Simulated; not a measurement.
# Be2B3As2: what a guessed cell relaxes into, part 3 of 4

The task: take a trial cell of Be2B3As2 to zero force and stress.

DFT PBE, scalar-relativistic, plane waves, PAW. The steps go on from the part before.

**4. Relaxation on the finer mesh**

The end of the coarse run is made exact in the group found at a tolerance of 0.06 Å and reduced to its primitive cell.

File input.yaml:

```yaml
crystal:
  lattice:
    - [3.2771873115, 0.0, 0.0]
    - [-1.6385936557, 2.8381274647, 0.0]
    - [0.0, 0.0, 10.1035878042]
  atoms:
    - { symbol: Be, position: [0.3333333333, 0.6666666667, 0.5771690343] }
    - { symbol: Be, position: [0.6666666667, 0.3333333333, 0.4228309657] }
    - { symbol: B, position: [0.3333333333, 0.6666666667, 0.7624284197] }
    - { symbol: B, position: [0.6666666667, 0.3333333333, 0.2375715803] }
    - { symbol: B, position: [0.0, 0.0, 0.0] }
    - { symbol: As, position: [0.3333333333, 0.6666666667, 0.1627604128] }
    - { symbol: As, position: [0.6666666667, 0.3333333333, 0.8372395872] }
basis:
  ecutwfc: 420
kpoints:
  mp_grid: { grid: [12, 12, 4] }
hamiltonian:
  xc: pbe
scf:
  occupations: { method: gaussian, width: 0.1 }
output:
  forces: true
  stress: true
  eigenvalues: true
  write_density: true
  write_potential: true
  elf: true
  volumetric_format: npy
relax:
  adjacent_minimum: "off"
  f_tol: 0.01
  max_steps: 80
  cell: { stress_tol: 0.05 }
```

Run with:

```sh
$ dft run input.yaml --threads 1 --pin off --max-ram 2560MiB --backend cpu --events-out ev --progress --plain --runs-dir out
```

Standard output:

```text
Warning: RAYON_NUM_THREADS=1 ignored (pool sized by the plan → 1); use --threads N
[... 10 set-up lines as earlier in the session ...]
Crystal: 7 atoms, lattice volume = 93.974 Å³
Basis set: ecut = 420 eV, 1881 PW (Γ), exchange–correlation on 48×48×144 points (8 copies of the dense FFT grid, shifted against one another)
Bands: 29, of which v1, the nominal top of the filled ones, is band 22 counted from 1 (21 counted from 0)
[... 1 set-up line as earlier in the session ...]
Space group: P-3m1 (ITA 164), of the structure as read, at distance tolerance 4.5e-5 Å
k-points: 69 of 576
[... 10 set-up lines as earlier in the session ...]
SCF iter   1: F=—  HF=-10358.602546 eV  |F-HF|=—  |Δ(HF+E_count)|=         —  Δρ=5.22e-3  dr2=3.65e-2  ethr=1.77e-3  ⟨swp⟩=6.1  Hψ=9113  notcnv=0
preconditioner: auto → Kerker (q_TF=auto, 2.395 Å⁻¹)  [metal: Δε(μ)=0.030 eV  Ē_g=8.650 eV  σ=0.100 eV  W_gap=0.16  n_scr=24 (ndim 8)  ℏωp=18.4 eV  f_vac=0.000  D(μ)=2.08/eV (n_scr^D=6)]
SCF iter   2: F=—  HF=-10358.598380 eV  |F-HF|=—  |Δ(HF+E_count)|=   4.17e-3  Δρ=2.95e-3  dr2=1.16e-2  ethr=8.49e-5  ⟨swp⟩=1.0  Hψ=2553  notcnv=0
SCF iter   3: F=—  HF=-10358.597705 eV  |F-HF|=—  |Δ(HF+E_count)|=   6.75e-4  Δρ=4.87e-4  dr2=5.50e-4  ethr=2.70e-5  ⟨swp⟩=2.4  Hψ=3299  notcnv=0
SCF iter   4: F=—  HF=-10358.597546 eV  |F-HF|=—  |Δ(HF+E_count)|=   1.58e-4  Δρ=2.70e-4  dr2=1.35e-4  ethr=1.28e-6  ⟨swp⟩=2.0  Hψ=2983  notcnv=0
SCF iter   5: F=—  HF=-10358.597561 eV  |F-HF|=—  |Δ(HF+E_count)|=   1.48e-5  Δρ=8.95e-5  dr2=1.23e-5  ethr=3.13e-7  ⟨swp⟩=1.3  Hψ=1941  notcnv=0
SCF iter   6: F=—  HF=-10358.597545 eV  |F-HF|=—  |Δ(HF+E_count)|=   1.60e-5  Δρ=2.96e-5  dr2=1.86e-6  ethr=2.86e-8  ⟨swp⟩=2.9  Hψ=3380  notcnv=0
SCF iter   7: F=—  HF=-10358.597545 eV  |F-HF|=—  |Δ(HF+E_count)|=   1.39e-7  Δρ=9.14e-6  dr2=1.16e-7  ethr=4.33e-9  ⟨swp⟩=2.1  Hψ=2618  notcnv=0
SCF iter   8: F=-10358.597545 eV  HF=-10358.597545 eV  |F-HF|=1.02e-10  |Δ(HF+E_count)|=   3.40e-9  Δρ=1.95e-6  dr2=4.48e-9  ethr=2.33e-10  ⟨swp⟩=11.3  Hψ=12299  notcnv=0
SCF 1 converged in 8 iterations: F = -10358.597545 eV  dr2 = 4.48e-9
relax step   1: F+E_penalty+E_count = -10358.59754535 eV  Δ(F+E_penalty+E_count) = +0.000e0 eV  max|allowed force component| = 2.194e-1 eV/Å  Δτ_max = 0.0000 Å  P = -0.370 GPa  Ω = 93.974 Å³  (8 SCF iters, dr2 threshold 1.00e-7 eV, accepted)
Crystal: 7 atoms, lattice volume = 93.077 Å³
Basis set: ecut = 420 eV, 1845 PW (Γ), exchange–correlation on 48×48×144 points (8 copies of the dense FFT grid, shifted against one another)
[... 2 set-up lines as earlier in the session ...]
iter 1 solved again at ethr=8.09e-5 eV; its pass at ethr=3.10e-3 eV (dr2=3.48e-2 eV) is discarded
SCF iter   1: F=—  HF=-10358.607191 eV  |F-HF|=—  |Δ(HF+E_count)|=         —  Δρ=2.02e-3  dr2=3.75e-2  ethr=8.09e-5  ⟨swp⟩=1.0  Hψ=9139  notcnv=0
preconditioner: auto → Kerker (q_TF=auto, 2.399 Å⁻¹)  [metal: Δε(μ)=0.043 eV  Ē_g=8.661 eV  σ=0.100 eV  W_gap=0.24  n_scr=24 (ndim 8)  ℏωp=18.5 eV  f_vac=0.000  D(μ)=1.91/eV (n_scr^D=6)]
SCF iter   2: F=—  HF=-10358.604957 eV  |F-HF|=—  |Δ(HF+E_count)|=   2.23e-3  Δρ=1.11e-3  dr2=1.27e-2  ethr=8.09e-5  ⟨swp⟩=1.0  Hψ=2001  notcnv=0
SCF iter   3: F=—  HF=-10358.603804 eV  |F-HF|=—  |Δ(HF+E_count)|=   1.15e-3  Δρ=2.24e-4  dr2=3.05e-4  ethr=2.96e-5  ⟨swp⟩=1.0  Hψ=2001  notcnv=0
SCF iter   4: F=—  HF=-10358.603730 eV  |F-HF|=—  |Δ(HF+E_count)|=   7.37e-5  Δρ=8.10e-5  dr2=1.11e-5  ethr=7.10e-7  ⟨swp⟩=1.7  Hψ=2068  notcnv=0
SCF iter   5: F=—  HF=-10358.603731 eV  |F-HF|=—  |Δ(HF+E_count)|=   8.85e-7  Δρ=2.40e-5  dr2=1.03e-6  ethr=2.58e-8  ⟨swp⟩=2.1  Hψ=3376  notcnv=0
SCF iter   6: F=-10358.603731 eV  HF=-10358.603731 eV  |F-HF|=1.82e-7  |Δ(HF+E_count)|=   4.68e-7  Δρ=1.27e-5  dr2=2.11e-7  ethr=1.63e-9  ⟨swp⟩=9.6  Hψ=15763  notcnv=0
SCF 2 converged in 6 iterations: F = -10358.603731 eV  dr2 = 2.11e-7
relax step   2: F+E_penalty+E_count = -10358.60373058 eV  Δ(F+E_penalty+E_count) = -6.185e-3 eV  max|allowed force component| = 6.427e-2 eV/Å  Δτ_max = 0.0252 Å  P = +0.125 GPa  Ω = 93.077 Å³  energy of the carried Pulay correction = +4.543e-4 eV  (6 SCF iters, dr2 threshold 7.00e-7 eV, accepted)
Crystal: 7 atoms, lattice volume = 92.683 Å³
Basis set: ecut = 420 eV, 1809 PW (Γ), exchange–correlation on 48×48×144 points (8 copies of the dense FFT grid, shifted against one another)
iter 1 solved again at ethr=2.28e-5 eV; its pass at ethr=3.10e-3 eV (dr2=9.82e-3 eV) is discarded
SCF iter   1: F=—  HF=-10358.605102 eV  |F-HF|=—  |Δ(HF+E_count)|=         —  Δρ=2.49e-3  dr2=9.67e-3  ethr=2.28e-5  ⟨swp⟩=1.2  Hψ=9402  notcnv=0
preconditioner: auto → Kerker (q_TF=auto, 2.401 Å⁻¹)  [metal: Δε(μ)=0.041 eV  Ē_g=8.724 eV  σ=0.100 eV  W_gap=0.23  n_scr=24 (ndim 8)  ℏωp=18.5 eV  f_vac=0.000  D(μ)=1.93/eV (n_scr^D=6)]
SCF iter   2: F=—  HF=-10358.604510 eV  |F-HF|=—  |Δ(HF+E_count)|=   5.92e-4  Δρ=1.34e-3  dr2=1.97e-3  ethr=2.25e-5  ⟨swp⟩=1.0  Hψ=2001  notcnv=0
SCF iter   3: F=—  HF=-10358.604393 eV  |F-HF|=—  |Δ(HF+E_count)|=   1.17e-4  Δρ=2.48e-4  dr2=6.84e-5  ethr=4.57e-6  ⟨swp⟩=1.3  Hψ=2024  notcnv=0
SCF iter   4: F=—  HF=-10358.604358 eV  |F-HF|=—  |Δ(HF+E_count)|=   3.51e-5  Δρ=5.13e-5  dr2=3.85e-6  ethr=1.59e-7  ⟨swp⟩=2.7  Hψ=3274  notcnv=0
SCF iter   5: F=—  HF=-10358.604357 eV  |F-HF|=—  |Δ(HF+E_count)|=   9.58e-7  Δρ=2.37e-5  dr2=7.12e-7  ethr=8.95e-9  ⟨swp⟩=2.0  Hψ=3357  notcnv=0
SCF iter   6: F=-10358.604356 eV  HF=-10358.604356 eV  |F-HF|=1.52e-8  |Δ(HF+E_count)|=   7.62e-8  Δρ=8.59e-6  dr2=8.70e-8  ethr=6.00e-10  ⟨swp⟩=9.3  Hψ=13187  notcnv=0
SCF 3 converged in 6 iterations: F = -10358.604356 eV  dr2 = 8.70e-8
relax step   3: F+E_penalty+E_count = -10358.60435647 eV  Δ(F+E_penalty+E_count) = -6.259e-4 eV  max|allowed force component| = 1.331e-1 eV/Å  Δτ_max = 0.0303 Å  P = +0.440 GPa  Ω = 92.683 Å³  energy of the carried Pulay correction = +6.552e-4 eV  (6 SCF iters, dr2 threshold 2.58e-7 eV, accepted)
Crystal: 7 atoms, lattice volume = 93.026 Å³
Basis set: ecut = 420 eV, 1821 PW (Γ), exchange–correlation on 48×48×144 points (8 copies of the dense FFT grid, shifted against one another)
iter 1 solved again at ethr=1.61e-6 eV; its pass at ethr=3.10e-3 eV (dr2=6.92e-4 eV) is discarded
SCF iter   1: F=—  HF=-10358.606431 eV  |F-HF|=—  |Δ(HF+E_count)|=         —  Δρ=9.08e-4  dr2=6.92e-4  ethr=1.61e-6  ⟨swp⟩=2.0  Hψ=10457  notcnv=0
preconditioner: auto → Kerker (q_TF=auto, 2.399 Å⁻¹)  [metal: Δε(μ)=0.058 eV  Ē_g=8.698 eV  σ=0.100 eV  W_gap=0.30  n_scr=24 (ndim 8)  ℏωp=18.5 eV  f_vac=0.000  D(μ)=1.73/eV (n_scr^D=4)]
SCF iter   2: F=—  HF=-10358.606326 eV  |F-HF|=—  |Δ(HF+E_count)|=   1.05e-4  Δρ=5.11e-4  dr2=3.00e-4  ethr=1.61e-6  ⟨swp⟩=1.0  Hψ=2001  notcnv=0
SCF iter   3: F=—  HF=-10358.606295 eV  |F-HF|=—  |Δ(HF+E_count)|=   3.14e-5  Δρ=7.29e-5  dr2=2.03e-5  ethr=6.98e-7  ⟨swp⟩=1.1  Hψ=2006  notcnv=0
SCF iter   4: F=—  HF=-10358.606293 eV  |F-HF|=—  |Δ(HF+E_count)|=   2.37e-6  Δρ=3.59e-5  dr2=2.39e-6  ethr=4.73e-8  ⟨swp⟩=2.0  Hψ=2810  notcnv=0
SCF iter   5: F=—  HF=-10358.606292 eV  |F-HF|=—  |Δ(HF+E_count)|=   8.44e-7  Δρ=2.03e-5  dr2=8.69e-7  ethr=1.63e-9  ⟨swp⟩=9.3  Hψ=15716  notcnv=0
SCF iter   6: F=-10358.606292 eV  HF=-10358.606292 eV  |F-HF|=3.14e-9  |Δ(HF+E_count)|=   1.25e-9  Δρ=4.69e-6  dr2=1.94e-8  ethr=1.63e-9  ⟨swp⟩=8.7  Hψ=11477  notcnv=0
SCF 4 converged in 6 iterations: F = -10358.606292 eV  dr2 = 1.94e-8
relax step   4: F+E_penalty+E_count = -10358.60629178 eV  Δ(F+E_penalty+E_count) = -1.935e-3 eV  max|allowed force component| = 3.412e-2 eV/Å  Δτ_max = 0.0104 Å  P = +0.128 GPa  Ω = 93.026 Å³  energy of the carried Pulay correction = +4.800e-4 eV  (6 SCF iters, dr2 threshold 7.00e-7 eV, accepted)
Crystal: 7 atoms, lattice volume = 93.063 Å³
iter 1 solved again at ethr=2.35e-6 eV; its pass at ethr=3.10e-3 eV (dr2=1.01e-3 eV) is discarded
SCF iter   1: F=—  HF=-10358.606745 eV  |F-HF|=—  |Δ(HF+E_count)|=         —  Δρ=9.58e-4  dr2=1.04e-3  ethr=2.35e-6  ⟨swp⟩=2.0  Hψ=9055  notcnv=0
preconditioner: auto → Kerker (q_TF=auto, 2.399 Å⁻¹)  [metal: Δε(μ)=0.062 eV  Ē_g=8.685 eV  σ=0.100 eV  W_gap=0.32  n_scr=24 (ndim 8)  ℏωp=18.5 eV  f_vac=0.000  D(μ)=1.75/eV (n_scr^D=4)]
SCF iter   2: F=—  HF=-10358.606541 eV  |F-HF|=—  |Δ(HF+E_count)|=   2.04e-4  Δρ=4.59e-4  dr2=2.20e-4  ethr=2.35e-6  ⟨swp⟩=1.5  Hψ=2047  notcnv=0
SCF iter   3: F=—  HF=-10358.606495 eV  |F-HF|=—  |Δ(HF+E_count)|=   4.54e-5  Δρ=1.03e-4  dr2=2.21e-5  ethr=5.12e-7  ⟨swp⟩=2.3  Hψ=2420  notcnv=0
SCF iter   4: F=—  HF=-10358.606448 eV  |F-HF|=—  |Δ(HF+E_count)|=   4.73e-5  Δρ=2.36e-5  dr2=2.38e-6  ethr=5.15e-8  ⟨swp⟩=2.2  Hψ=2417  notcnv=0
SCF iter   5: F=—  HF=-10358.606448 eV  |F-HF|=—  |Δ(HF+E_count)|=   2.89e-8  Δρ=8.66e-6  dr2=1.57e-7  ethr=5.54e-9  ⟨swp⟩=2.2  Hψ=3376  notcnv=0
SCF iter   6: F=-10358.606448 eV  HF=-10358.606448 eV  |F-HF|=9.70e-9  |Δ(HF+E_count)|=   1.00e-7  Δρ=4.43e-6  dr2=2.69e-8  ethr=2.10e-10  ⟨swp⟩=8.1  Hψ=11733  notcnv=0
SCF 5 converged in 6 iterations: F = -10358.606448 eV  dr2 = 2.69e-8
relax step   5: F+E_penalty+E_count = -10358.60644803 eV  Δ(F+E_penalty+E_count) = -1.563e-4 eV  max|allowed force component| = 2.687e-2 eV/Å  Δτ_max = 0.0092 Å  P = -0.064 GPa  Ω = 93.063 Å³  energy of the carried Pulay correction = +4.612e-4 eV  (6 SCF iters, dr2 threshold 9.01e-8 eV, accepted)
Crystal: 7 atoms, lattice volume = 93.043 Å³
iter 1 solved again at ethr=2.65e-7 eV; its pass at ethr=3.10e-3 eV (dr2=1.14e-4 eV) is discarded
SCF iter   1: F=—  HF=-10358.606640 eV  |F-HF|=—  |Δ(HF+E_count)|=         —  Δρ=3.28e-4  dr2=1.19e-4  ethr=2.65e-7  ⟨swp⟩=2.0  Hψ=8768  notcnv=0
preconditioner: auto → Kerker (q_TF=auto, 2.399 Å⁻¹)  [metal: Δε(μ)=0.060 eV  Ē_g=8.692 eV  σ=0.100 eV  W_gap=0.31  n_scr=24 (ndim 8)  ℏωp=18.5 eV  f_vac=0.000  D(μ)=1.73/eV (n_scr^D=4)]
SCF iter   2: F=—  HF=-10358.606617 eV  |F-HF|=—  |Δ(HF+E_count)|=   2.36e-5  Δρ=1.65e-4  dr2=3.03e-5  ethr=2.65e-7  ⟨swp⟩=1.2  Hψ=2022  notcnv=0
SCF iter   3: F=—  HF=-10358.606563 eV  |F-HF|=—  |Δ(HF+E_count)|=   5.38e-5  Δρ=3.16e-5  dr2=1.95e-6  ethr=7.04e-8  ⟨swp⟩=2.2  Hψ=2380  notcnv=0
SCF iter   4: F=—  HF=-10358.606562 eV  |F-HF|=—  |Δ(HF+E_count)|=   3.51e-7  Δρ=7.71e-6  dr2=2.25e-7  ethr=4.54e-9  ⟨swp⟩=2.0  Hψ=2464  notcnv=0
SCF iter   5: F=-10358.606562 eV  HF=-10358.606562 eV  |F-HF|=1.36e-8  |Δ(HF+E_count)|=   1.12e-8  Δρ=2.45e-6  dr2=1.29e-8  ethr=1.05e-10  ⟨swp⟩=7.8  Hψ=10959  notcnv=0
SCF 6 converged in 5 iterations: F = -10358.606562 eV  dr2 = 1.29e-8
relax step   6: F+E_penalty+E_count = -10358.60656246 eV  Δ(F+E_penalty+E_count) = -1.144e-4 eV  max|allowed force component| = 7.894e-4 eV/Å  Δτ_max = 0.0027 Å  P = +0.003 GPa  Ω = 93.043 Å³  energy of the carried Pulay correction = +4.715e-4 eV  (5 SCF iters, dr2 threshold 4.51e-8 eV, accepted)
Initial wavefunctions: pseudopotential atomic-orbital guess (no wavefunctions were taken with the density)
iter 1 solved again at ethr=8.81e-7 eV; its pass at ethr=3.10e-3 eV (dr2=3.79e-4 eV) is discarded
SCF iter   1: F=—  HF=-10358.606154 eV  |F-HF|=—  |Δ(HF+E_count)|=         —  Δρ=1.57e-5  dr2=4.57e-8  ethr=8.81e-7  ⟨swp⟩=2.1  Hψ=12203  notcnv=0
eigensolver tolerance schedule: the retry pair's looser diagonalisation over-reported the residual by 8281.04 of it (diagonalisation noise at an unbounded share of the residual, at the tolerance the schedule requests for it); recorded, not acted on — ethr = c·dr2/N_el stays at c = 1.0e-1
preconditioner: auto → Kerker (q_TF=auto, 2.399 Å⁻¹)  [metal: Δε(μ)=0.061 eV  Ē_g=8.691 eV  σ=0.100 eV  W_gap=0.31  n_scr=24 (ndim 8)  ℏωp=18.5 eV  f_vac=0.000  D(μ)=1.73/eV (n_scr^D=4)]
SCF iter   2: F=—  HF=-10358.606110 eV  |F-HF|=—  |Δ(HF+E_count)|=   4.40e-5  Δρ=9.04e-6  dr2=1.78e-8  ethr=1.06e-10  ⟨swp⟩=3.0  Hψ=4009  notcnv=0
SCF iter   3: F=—  HF=-10358.606110 eV  |F-HF|=—  |Δ(HF+E_count)|=   5.95e-8  Δρ=2.20e-6  dr2=4.18e-9  ethr=4.14e-11  ⟨swp⟩=2.0  Hψ=2767  notcnv=0
SCF iter   4: F=—  HF=-10358.606110 eV  |F-HF|=—  |Δ(HF+E_count)|=   2.46e-9  Δρ=7.13e-7  dr2=8.52e-10  ethr=9.71e-12  ⟨swp⟩=2.7  Hψ=3565  notcnv=0
SCF iter   5: F=—  HF=-10358.606110 eV  |F-HF|=—  |Δ(HF+E_count)|=  1.87e-10  Δρ=2.72e-7  dr2=2.56e-10  ethr=1.98e-12  ⟨swp⟩=2.0  Hψ=2684  notcnv=0
SCF iter   6: F=-10358.606110 eV  HF=-10358.606110 eV  |F-HF|=9.09e-12  |Δ(HF+E_count)|=  2.73e-11  Δρ=8.87e-8  dr2=2.04e-11  ethr=1.00e-12  ⟨swp⟩=4.1  Hψ=9042  notcnv=0
SCF 7 converged in 6 iterations: F = -10358.606110 eV  dr2 = 2.04e-11
relax step   7: F+E_penalty+E_count = -10358.60611018 eV  Δ(F+E_penalty+E_count) = +4.523e-4 eV  max|allowed force component| = 7.648e-4 eV/Å  Δτ_max = 0.0000 Å  P = -0.003 GPa  Ω = 93.043 Å³  stress off target by 4.72e-3 GPa  SCF on the basis re-selected at this cell (its energy is not comparable with the rows above)  (6 SCF iters)
basis re-selected at this cell: Δ(F+E_penalty+E_count) = +4.523e-4 eV, ΔP = -0.006 GPa vs the last step (what re-selecting the basis moved, of the pressure what is left beyond the Pulay correction that the steps carried, after the strain that the cell walked since its last selection, with what the two solves' SCF thresholds leave and, on support functions, any second-order correction that the steps lacked; it is no measure of the basis error at this ecutwfc). This SCF's stress stands 4.72e-3 GPa from its target on what of the cell is left free (relax.cell.stress_tol is 5.00e-2 GPa) and its largest allowed force component is 7.65e-4 eV/Å (relax.f_tol is 1.00e-2 eV/Å): within both
SCF converged after 6 iterations
Free energy (F): -10358.606110 eV
Harris-Foulkes:  -10358.606110 eV  (|F-HF|=9.09e-12)
Internal energy: -10358.597444 eV  (E = F + TS)
E sigma→0 (E₀):  -10358.601777 eV
Entropy (-TS):   -0.008666 eV (-1.238 meV/atom)
Fermi energy:    7.717966 eV
--- Per-component energies (eV) ---
  E_band       = -504.174648
  E_kinetic    = 372.397273
  E_local      = -6149.600467  (includes V_loc(G=0)·N_el)
  E_nonlocal   = -1288.842565
  E_hartree    = 3209.093945
  E_xc         = -286.877827
  E_vxc        = -305.057702  (∫ρ·V_xc dr)
  E_paw        = -4027.865753  (= ΣΔE_a)
  E_vpaw       = 448.741230  (= ΣTr[D̂ρ^β])
  E_aug_tail   = 0.000010  (compensation charges beyond the density's cutoff)
  E_ewald      = -2186.902059
  E_smearing   = -0.008666  (= −TS)
  E_closure    = -0.000000  (closes the sum)
  Σ components = -10358.606110   (vs F -10358.606110, Δ=0.00e0)
--- Forces (eV/Å), atoms counted from 1 ---
  atom   1  Be     0.00000000    -0.00000000    -0.00076477
  atom   2  Be     0.00000000     0.00000000     0.00076477
  atom   3  B      0.00000000     0.00000000     0.00052871
  atom   4  B     -0.00000000    -0.00000000    -0.00052871
  atom   5  B     -0.00000000     0.00000000     0.00000000
  atom   6  As    -0.00000000    -0.00000000     0.00002767
  atom   7  As     0.00000000     0.00000000    -0.00002767
  max |Σ_I F_I| component: 1.85e-17 eV/Å
--- Stress (GPa, compression-positive) ---
       -0.004717      -0.000000      -0.000000
       -0.000000      -0.004717       0.000000
       -0.000000       0.000000       0.001808
  P = ⅓ Tr σ = -0.0025 GPa (-0.025 kbar)
--- Band table (eV; the first three rows and the last of 69) ---
  k-point 0: bands = ["-27.9761", "-27.9750", "-27.9552", "-27.9552", "-27.9549", "-27.9549", "-27.9119", "-27.9119", "-27.9117", "-27.9117", "-7.2206", "-6.4541", "-0.9788", "1.7059", "2.2868", "6.5540", "7.4569", "7.5610", "7.5610", "7.6186", "7.6186", "9.4693", "9.4693", "12.2485", "12.3533", "12.3533", "12.4914", "13.3120", "13.7457"]
  k-point 1: bands = ["-27.9761", "-27.9750", "-27.9552", "-27.9552", "-27.9549", "-27.9549", "-27.9119", "-27.9119", "-27.9117", "-27.9117", "-7.2197", "-6.4559", "-0.9277", "1.2174", "3.0161", "5.6391", "7.5658", "7.5658", "7.6140", "7.6140", "8.2379", "9.4663", "9.4663", "12.2437", "12.3294", "12.3879", "12.3879", "13.1044", "13.9585"]
  k-point 2: bands = ["-27.9761", "-27.9750", "-27.9552", "-27.9552", "-27.9549", "-27.9549", "-27.9119", "-27.9119", "-27.9117", "-27.9117", "-7.2189", "-6.4576", "-0.8703", "0.9419", "3.7906", "4.7628", "7.5719", "7.5719", "7.6082", "7.6082", "8.7444", "9.4634", "9.4634", "12.0979", "12.2520", "12.4255", "12.4255", "13.0129", "13.8169"]
  k-point 68: bands = ["-27.9645", "-27.9645", "-27.9605", "-27.9594", "-27.9594", "-27.9586", "-27.9044", "-27.9044", "-27.9016", "-27.9014", "-3.1240", "-3.1240", "-0.1613", "-0.1613", "0.0600", "1.5328", "4.1477", "4.1477", "5.1888", "5.7701", "5.7701", "7.1660", "7.8462", "7.8462", "9.5489", "10.8427", "10.8427", "12.3540", "15.9798"]
--- Relaxed structure (6 steps of the walk, 6 accepted, 1 SCFs on fresh bases) ---
  F+E_penalty+E_count = -10358.60611018 eV   max|allowed force component| = 7.648e-4 eV/Å   (the final SCF, on the basis selected at the relaxed cell)
  cell:  # Å, volume = 93.0430 Å³
    - [3.2592573733253096, -2.8709538762700577e-11, 8.108130433210512e-19]
    - [-1.6296286866377916, 2.822599682785815, -8.108130433210473e-19]
    - [2.4997413932440284e-18, -1.4432263663232322e-18, 10.113834571648262]
  atoms:
    - { symbol: Be, position: [0.33333333333333326, 0.6666666666666666, 0.5757350529950485] }
    - { symbol: Be, position: [0.6666666666666665, 0.3333333333333333, 0.4242649470049516] }
    - { symbol: B, position: [0.33333333333333326, 0.6666666666666666, 0.7623601228143764] }
    - { symbol: B, position: [0.6666666666666665, 0.3333333333333333, 0.2376398771856237] }
    - { symbol: B, position: [2.1301872282042896e-33, -8.68435896045078e-36, 4.9055374036981557e-20] }
    - { symbol: As, position: [0.33333333333333326, 0.6666666666666666, 0.15976203459349422] }
    - { symbol: As, position: [0.6666666666666665, 0.3333333333333333, 0.8402379654065059] }
```

Run time: 52 s. Hardware: 1 thread of Intel Xeon Platinum 8488C (Sapphire Rapids), shared host; peak memory 0.53 GiB.

Relaxation path:

```
step  E - E(step 1) (eV/cell)  largest force component (eV/Å)  pressure (GPa)  volume (Å³)
   1                   0.0000                          0.2194           -0.37        93.97
   2                  -0.0062                          0.0643            0.13        93.08
   3                  -0.0068                          0.1331            0.44        92.68
   4                  -0.0087                          0.0341            0.13        93.03
   5                  -0.0089                          0.0269           -0.06        93.06
   6                  -0.0090                          0.0008            0.00        93.04
   7                  -0.0086                          0.0008            0.00        93.04
```

Step 1 is the start. Step 7 repeats the geometry before it on a plane-wave basis chosen anew for that cell, so its energy need not be comparable with the rows above.

|  | before | after | change |
| --- | --- | --- | --- |
| a (Å) | 3.277 | 3.259 | -0.5 % |
| b (Å) | 3.277 | 3.259 | -0.5 % |
| c (Å) | 10.104 | 10.114 | +0.1 % |
| volume (Å³/atom) | 13.42 | 13.29 | -1.0 % |
| shortest distance (Å) | 1.872 | 1.887 | +0.8 % |
| space group (0.01 Å) | P-3m1 | P-3m1 | same |

Forces and stress were held to the start's 12 operations: a distortion of lower symmetry was not tested.

Density in a lattice plane of the grid's cell (edges 3.26 and 10.11 Å, at 0.333 of the third edge), which holds Be and B and As.

Values in e/Å³, 12 rows by 6 columns:
```
 0.25  0.18  0.25  0.57  1.18  0.56
 0.46  0.26  0.47  4.92 27.37  4.60
 0.31  0.28  0.31  0.41  0.56  0.41
 0.12  0.15  0.12  0.08  0.06  0.08
 0.11  0.11  0.11  0.10  0.09  0.10
 0.15  0.13  0.15  0.19  0.22  0.19
 0.11  0.08  0.11  0.14  0.08  0.14
 0.12  0.06  0.12  0.35  0.56  0.35
 0.31  0.21  0.31  0.63  0.46  0.64
 0.46  0.53  0.47  0.45  0.46  0.44
 0.25  0.36  0.25  0.12  0.08  0.12
 0.22  0.30  0.22  0.13  0.11  0.13
```
Columns run along the first of these edges and rows up along the second, over one cell in 6 and 12 even steps from the bottom left corner. Atoms in the plane (fractional): Be at (0.67, 0.42), B at (0.67, 0.24), As at (0.67, 0.84).

ELF in the same plane.

Ten even steps from '0' (0.02) to '9' (0.95):
```
44445555
42255456
53364115
74575236
64565445
45532112
35520001
33332222
64567777
76778778
65552004
32231112
30159998
41158998
63465016
75576137
55555445
45531012
46630001
56641112
```
Columns run along the first of these edges and rows up along the second, over one cell in 8 and 20 even steps from the bottom left corner. Atoms in the plane (fractional): Be at (0.67, 0.42), B at (0.67, 0.24), As at (0.67, 0.84).

Both are smooth fields of the valence electrons: close to the nuclei they are not physical.

The highest ELF values outside the cores: 0.97 on the Be–B line, 0.9 Å from Be; 0.87 on the B–As line, 0.8 Å from B; 0.84 on the Be–Be line, 1.2 Å from Be.

(Continued in part 4 of 4.)
